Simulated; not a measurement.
# Ta4C3: a two-dimensional strain map, part 2 of 2

Aim: for Ta4C3, map the energy over biaxial and axial strain.

DFT PBEsol, scalar-relativistic, plane waves, PAW.

**10. p = 0.080, q = 0.000**

The input, input.yaml:

```yaml
crystal:
  lattice:
    - [1.6757676668, 0.9675049135, 10.1645109918]
    - [-1.6757676668, 0.9675049135, 10.1645109918]
    - [0.0, -1.935009827, 10.1645109918]
  atoms:
    - { symbol: Ta, position: [0.3733722062, 0.3733722062, 0.3733722062] }
    - { symbol: Ta, position: [0.6244616004, 0.6244616004, 0.6244616004] }
    - { symbol: Ta, position: [0.2096180962, 0.2096180962, 0.2096180962] }
    - { symbol: Ta, position: [0.7943974378, 0.7943974378, 0.7943974378] }
    - { symbol: C, position: [0.5025935053, 0.5025935053, 0.5025935053] }
    - { symbol: C, position: [0.9960170753, 0.9960170753, 0.9960170753] }
    - { symbol: C, position: [0.0845400888, 0.0845400888, 0.0845400888] }
basis:
  ecutwfc: 420
kpoints:
  mp_grid: { grid: [12, 12, 12] }
hamiltonian:
  xc: pbesol
scf:
  occupations: { method: gaussian, width: 0.15 }
output:
  forces: true
  stress: true
  eigenvalues: true
  write_density: true
  write_potential: true
  elf: true
  volumetric_format: npy
```

Run with:

```console
> dft run input.yaml --threads 2 --pin off --max-ram 5120MiB --backend cpu --events-out ev --progress --plain --runs-dir out
```

What it wrote:

```text
Warning: RAYON_NUM_THREADS=2 ignored (pool sized by the plan → 2); use --threads N
basis.fft_grid_basis auto: the FFT boxes are laid along the combinations [[1, -1, 0], [0, 1, 0], [0, -1, 1]] of the cell's own vectors, 3.352, 10.347 and 3.352 Å long. The dense box has 24×72×24 points. Along the cell's own vectors, as sized, it would have 72×72×72, 9.00 times as many. Of the 6 symmetry operations that the crystal satisfies within crystal.symmetry.tolerance (time reversal apart; of a slab, those that keep its plane) the dense box along the cell's own vectors carries 6, and the one as laid loses 4 of those. basis.fft_grid_basis: typed keeps the cell's own vectors: state it where this run's energies or levels are differenced outside the engine with another run's, or held beside a run that keeps those vectors. Those combinations have planes normal to reciprocal vector 3, as the cell's own vectors have. Each planar average written beside output.write_density, output.write_potential has a row for each plane of the box: 24. The volumetric files lie along those combinations, not along the cell's own vectors: a cube or XSF file states them, and fields.json those of NumPy files.
Engine: dft, x86_64-unknown-linux-gnu
Pseudopotentials: kind: paw
Pseudopotential: Ta, paw, valence charge 13, recommended cutoff 420 eV (normal), Ta.paw
Pseudopotential: C, paw, valence charge 4, recommended cutoff 420 eV (normal), C.paw
Functional definition: PBEsol
  exchange = pbesol_x
  correlation = pbesol_c
Crystal: 7 atoms, lattice volume = 98.879 Å³
Basis set: ecut = 420 eV, 1941 PW (Γ), FFT grids on a1−a2, a2, −a2+a3, exchange–correlation on 48×144×48 points (8 copies of the dense FFT grid, shifted against one another)
Bands: 39, of which v1, the nominal top of the filled ones, is band 32 counted from 1 (31 counted from 0)
Symmetry: 6 space group operations
Space group: R3m (ITA 160), of the structure as read, at distance tolerance 4.6e-5 Å
k-points: 189 of 1728 (time reversal used)
Non-local potential: Ta, projectors of the file, l = 0: 3, l = 1: 2, l = 2: 2, l = 3: 1
Non-local potential: C, projectors of the file, l = 0: 2, l = 1: 2, l = 2: 1
PAW form: soft (Blöchl's): semilocal exchange-correlation on the pseudo side does not see the compensation charge
PAW frozen core: Ta, regenerated for the run's functional, and the local potential with it (the file was generated under x = pbe(κ = 0.804, μ = 0.2195149727645171), c = pbe(β = 0.06672455060314922))
PAW frozen core: C, regenerated for the run's functional, and the local potential with it (the file was generated under x = pbe(κ = 0.804, μ = 0.2195149727645171), c = pbe(β = 0.06672455060314922))
PAW one-centre angular grid: Ta, 590 points (default); XC on 64 Gauss nodes
PAW one-centre angular grid: C, 110 points (default); XC on 64 Gauss nodes
Initial density: superposition of atomic densities (neutral atoms: chi_scale 0, normalization atom), corrected by the library's trained network
Initial wavefunctions: pseudopotential atomic-orbital guess
Functional: x = pbesol(κ = 0.804, μ = 0.12345679012345678), c = pbesol(β = 0.046)
SCF iter   1: F=—  HF=-39968.492300 eV  |F-HF|=—  |Δ(HF+E_count)|=         —  Δρ=9.15e-3  dr2=3.75e-1  ethr=1.77e-3  ⟨swp⟩=4.8  Hψ=28498  notcnv=0
preconditioner: auto → Kerker (q_TF=auto, 2.537 Å⁻¹)  [metal: Δε(μ)=0.011 eV  Ē_g=6.678 eV  σ=0.150 eV  W_gap=0.04  n_scr=32 (ndim 8)  ℏωp=21.1 eV  f_vac=0.000  D(μ)=3.00/eV (n_scr^D=24)]
SCF iter   2: F=—  HF=-39968.464624 eV  |F-HF|=—  |Δ(HF+E_count)|=   2.77e-2  Δρ=3.47e-3  dr2=5.62e-2  ethr=5.85e-4  ⟨swp⟩=1.0  Hψ=8883  notcnv=0
SCF iter   3: F=—  HF=-39968.460537 eV  |F-HF|=—  |Δ(HF+E_count)|=   4.09e-3  Δρ=1.59e-3  dr2=1.16e-2  ethr=8.78e-5  ⟨swp⟩=1.0  Hψ=7124  notcnv=0
SCF iter   4: F=—  HF=-39968.459213 eV  |F-HF|=—  |Δ(HF+E_count)|=   1.32e-3  Δρ=5.07e-4  dr2=6.56e-4  ethr=1.81e-5  ⟨swp⟩=2.0  Hψ=7948  notcnv=0
SCF iter   5: F=—  HF=-39968.459091 eV  |F-HF|=—  |Δ(HF+E_count)|=   1.22e-4  Δρ=1.82e-4  dr2=4.37e-5  ethr=1.03e-6  ⟨swp⟩=2.0  Hψ=10071  notcnv=0
SCF iter   6: F=—  HF=-39968.459084 eV  |F-HF|=—  |Δ(HF+E_count)|=   6.67e-6  Δρ=5.66e-5  dr2=7.05e-6  ethr=6.83e-8  ⟨swp⟩=2.0  Hψ=9700  notcnv=0
SCF iter   7: F=—  HF=-39968.459083 eV  |F-HF|=—  |Δ(HF+E_count)|=   6.66e-7  Δρ=1.32e-5  dr2=3.40e-7  ethr=1.10e-8  ⟨swp⟩=2.0  Hψ=8763  notcnv=0
SCF iter   8: F=-39968.459083 eV  HF=-39968.459083 eV  |F-HF|=3.78e-8  |Δ(HF+E_count)|=   3.36e-8  Δρ=6.31e-6  dr2=5.10e-8  ethr=1.56e-10  ⟨swp⟩=14.6  Hψ=50303  notcnv=0
SCF 1 converged in 8 iterations: F = -39968.459083 eV  dr2 = 5.10e-8
SCF converged after 8 iterations
Free energy (F): -39968.459083 eV
Harris-Foulkes:  -39968.459083 eV  (|F-HF|=3.78e-8)
Internal energy: -39968.426808 eV  (E = F + TS)
E sigma→0 (E₀):  -39968.442946 eV
Entropy (-TS):   -0.032275 eV (-4.611 meV/atom)
Fermi energy:    16.142898 eV
--- Per-component energies (eV) ---
  E_band       = -508.557528
  E_kinetic    = 1700.328568
  E_local      = -2707.665248  (includes V_loc(G=0)·N_el)
  E_nonlocal   = 141.162744
  E_hartree    = 908.264500
  E_xc         = -1003.219567
  E_vxc        = -983.074317  (∫ρ·V_xc dr)
  E_paw        = -33371.421478  (= ΣΔE_a)
  E_vpaw       = -475.841861  (= ΣTr[D̂ρ^β])
  E_aug_tail   = 0.000699  (compensation charges beyond the density's cutoff)
  E_ewald      = -5636.794914
  E_core_change = 0.917887  (= ΣΔE_core)
  E_smearing   = -0.032275  (= −TS)
  E_closure    = 0.000000  (closes the sum)
  Σ components = -39968.459083   (vs F -39968.459083, Δ=0.00e0)
--- Forces (eV/Å), atoms counted from 1 ---
  atom   1  Ta     0.00000000    -0.00000000     0.15293332
  atom   2  Ta     0.00000000    -0.00000000     1.27043873
  atom   3  Ta     0.00000000     0.00000000    -1.13182011
  atom   4  Ta     0.00000000    -0.00000000     0.09911283
  atom   5  C      0.00000000    -0.00000000     0.14619609
  atom   6  C      0.00000000     0.00000000    -0.58170609
  atom   7  C      0.00000000     0.00000000     0.04484196
  max |Σ_I F_I| component: 3.26e-6 eV/Å
--- Stress (GPa, compression-positive) ---
      -41.046466       0.000000       0.000000
        0.000000     -41.046466       0.000000
        0.000000       0.000000     -22.003961
  P = ⅓ Tr σ = -34.6990 GPa (-346.990 kbar)
--- Band table (eV; the first three rows and the last of 189) ---
  k-point 0: bands = ["-52.6922", "-52.5033", "-52.2590", "-51.9461", "-19.2668", "-19.0229", "-19.0229", "-19.0184", "-18.8376", "-18.8376", "-18.6734", "-18.6015", "-18.6015", "-18.3133", "-18.3133", "-18.2839", "2.9367", "4.0539", "5.4121", "9.1991", "10.5247", "11.8409", "11.8409", "12.4477", "12.4477", "13.5883", "13.7488", "13.7488", "14.2106", "15.5469", "15.5469", "16.0480", "16.6188", "16.6188", "17.2292", "17.2292", "17.4438", "17.6394", "17.6394"]
  k-point 1: bands = ["-52.6913", "-52.5025", "-52.2582", "-51.9453", "-19.2602", "-19.0491", "-19.0276", "-19.0117", "-18.8578", "-18.8422", "-18.6700", "-18.6179", "-18.6056", "-18.3304", "-18.3172", "-18.2828", "3.0612", "4.1316", "5.4368", "9.3416", "10.5043", "11.7349", "11.9090", "12.2797", "12.4757", "13.3311", "13.6520", "13.6573", "14.2238", "15.3378", "15.6653", "15.9977", "16.3341", "16.5863", "16.9752", "17.3002", "17.5870", "17.6645", "17.7864"]
  k-point 2: bands = ["-52.6890", "-52.5002", "-52.2561", "-51.9431", "-19.2426", "-19.1049", "-19.0405", "-19.0102", "-18.9085", "-18.8547", "-18.6768", "-18.6489", "-18.6166", "-18.3741", "-18.3278", "-18.2822", "3.4136", "4.3435", "5.4841", "9.7290", "10.5048", "11.3477", "11.9989", "12.0725", "12.5187", "12.7138", "13.4507", "13.5790", "14.1104", "14.8141", "15.5002", "16.0014", "16.2850", "16.7415", "16.8301", "17.1985", "17.8351", "18.2017", "18.5008"]
  k-point 188: bands = ["-52.6922", "-52.5033", "-52.2591", "-51.9461", "-19.2595", "-19.0358", "-19.0229", "-19.0229", "-18.8376", "-18.8376", "-18.6582", "-18.6015", "-18.6015", "-18.3133", "-18.3133", "-18.2891", "3.0089", "3.8631", "5.6069", "8.8912", "10.9790", "11.8547", "11.8547", "12.3968", "12.3968", "12.8590", "13.8515", "13.8515", "15.2279", "15.5168", "15.6146", "15.6146", "16.4028", "16.4028", "16.7250", "16.7250", "17.4834", "18.1465", "18.1465"]
```

Run time: 20 s. Hardware: 2 threads of Intel Xeon 6975P-C (Granite Rapids), shared host; peak memory 0.76 GiB.

The maps below are laid out on this run's own conventional cell (a, b, c = 3.352, 3.352, 30.494 Å).

Density in a lattice plane of the grid's cell (edges 3.35 and 30.49 Å, at 0.000 of the third edge), which holds Ta and C.

Ten even steps from '0' (0.12 e/Å³) to '9' (4.24 e/Å³):
```
000100
000000
000000
870007
000000
000100
410001
410001
000100
320002
000100
310001
520002
000100
000000
970007
000000
310001
000000
320002
```
Columns run along the first of these edges and rows up along the second, over one cell in 6 and 20 even steps from the bottom left corner. Atoms in the plane (fractional): Ta at (0.00, 0.37), Ta at (0.00, 0.62), Ta at (0.00, 0.21), Ta at (0.00, 0.79), C at (1.00, 0.50), C at (1.00, 1.00), C at (0.00, 0.08).

ELF in the same plane.

Ten even steps from '0' (0.01) to '9' (0.77):
```
531313
542224
344544
192329
137973
531213
834843
743634
431313
097379
221212
734743
843734
421312
345554
482428
233333
794149
541214
097279
```
Columns run along the first of these edges and rows up along the second, over one cell in 6 and 20 even steps from the bottom left corner. Atoms in the plane (fractional): Ta at (0.00, 0.37), Ta at (0.00, 0.62), Ta at (0.00, 0.21), Ta at (0.00, 0.79), C at (1.00, 0.50), C at (1.00, 1.00), C at (0.00, 0.08).

Both are smooth fields of the valence electrons: close to the nuclei they are not physical.

Outside the cores ELF peaks at 0.80 in the shell around C, 0.7 Å from C; 0.79 beside C, off the lines to its neighbours, 0.8 Å from C; 0.72 between the atoms, 1.8 Å from Ta.

**11. At p = 0.080, q = 0.080**

Changes to input.yaml since step 10:

```diff
@@ -2,5 +2,5 @@
   lattice:
-    - [1.6757676668, 0.9675049135, 10.1645109918]
-    - [-1.6757676668, 0.9675049135, 10.1645109918]
-    - [0.0, -1.935009827, 10.1645109918]
+    - [1.6757676668, 0.9675049135, 10.9776718711]
+    - [-1.6757676668, 0.9675049135, 10.9776718711]
+    - [0.0, -1.935009827, 10.9776718711]
   atoms:
@@ -25,5 +25 @@
   eigenvalues: true
-  write_density: true
-  write_potential: true
-  elf: true
-  volumetric_format: npy
```

Run with:

```console
> dft run input.yaml --threads 2 --pin off --max-ram 5120MiB --backend cpu --events-out ev --progress --plain --runs-dir out
```

What it wrote (excerpt; [...] marks lines left out):

```text
Warning: RAYON_NUM_THREADS=2 ignored (pool sized by the plan → 2); use --threads N
[...]
[... 4 set-up lines as earlier in the session ...]
[...]
Crystal: 7 atoms, lattice volume = 106.789 Å³
Basis set: ecut = 420 eV, 2125 PW (Γ), FFT grids on a1−a3, a2−a3, a3, exchange–correlation on 48×48×150 points (8 copies of the dense FFT grid, shifted against one another)
Bands: 39, of which v1, the nominal top of the filled ones, is band 32 counted from 1 (31 counted from 0)
[... 1 set-up line as earlier in the session ...]
Space group: R3m (ITA 160), of the structure as read, at distance tolerance 4.7e-5 Å
k-points: 189 of 1728 (time reversal used)
[...]
SCF iter   9: F=-39966.784222 eV  HF=-39966.784222 eV  |F-HF|=5.93e-9  |Δ(HF+E_count)|=   2.45e-8  Δρ=2.02e-6  dr2=8.18e-9  ethr=1.56e-10  ⟨swp⟩=9.7  Hψ=26986  notcnv=0
[...]
SCF converged after 9 iterations
Free energy (F): -39966.784222 eV
[...]
E sigma→0 (E₀):  -39966.772986 eV
Entropy (-TS):   -0.022471 eV (-3.210 meV/atom)
Fermi energy:    14.775226 eV
[...]
--- Forces (eV/Å), atoms counted from 1 ---
  atom   1  Ta     0.00000000    -0.00000000    -0.18917507
  atom   2  Ta     0.00000000     0.00000000     1.69834970
  atom   3  Ta     0.00000000     0.00000000    -1.51624339
  atom   4  Ta     0.00000000    -0.00000000     0.32574618
  atom   5  C      0.00000000    -0.00000000    -0.03305768
  atom   6  C      0.00000000    -0.00000000    -0.42662044
  atom   7  C      0.00000000    -0.00000000     0.14099992
[...]
--- Stress (GPa, compression-positive) ---
      -44.676010       0.000000       0.000000
       -0.000000     -44.676010      -0.000000
        0.000000      -0.000000     -44.926388
  P = ⅓ Tr σ = -44.7595 GPa (-447.595 kbar)
--- Band table (eV; the first three rows and the last of 189) ---
[...]
```

Wall time 15 s (2 threads of Intel Xeon 6975P-C (Granite Rapids), shared host); peak memory 0.81 GiB.

**12. Results of the scan**

Energy above the undisturbed cell in meV/atom; points alike by symmetry are filled in, and a dash was not computed:

| p \ q | -0.080 | -0.040 | 0.000 | 0.040 | 0.080 |
| --- | --- | --- | --- | --- | --- |
| -0.080 | 885.7 | – | 445.6 | – | 371.9 |
| -0.040 | – | – | – | – | – |
| 0.000 | 149.6 | – | 0.0 | – | 123.1 |
| 0.040 | – | – | – | – | – |
| 0.080 | 245.7 | – | 299.0 | – | 538.2 |

Pressure in GPa:

| p \ q | -0.080 | -0.040 | 0.000 | 0.040 | 0.080 |
| --- | --- | --- | --- | --- | --- |
| -0.080 | 130.3 | – | 73.8 | – | 35.6 |
| -0.040 | – | – | – | – | – |
| 0.000 | 31.4 | – | 0.0 | – | -20.2 |
| 0.040 | – | – | – | – | – |
| 0.080 | -17.8 | – | -34.7 | – | -44.8 |

**13. What came out**

The summary covers parts 1 to 2.

```
                         quantity                                        value
                    highest point  885.7 meV/atom at (p, q) = (-0.080, -0.080)
lowest point away from the origin             123.1 meV/atom at (0.000, 0.080)
```

What this shows: The undisturbed cell is the lowest computed point. At |p| = |q| = 0.080, points where p and q have the same sign cost 711.9 meV/atom on average, those of opposite sign 308.8: stretching in the plane is cheaper with a contraction along z. The runs treat Ta without spin-orbit coupling.
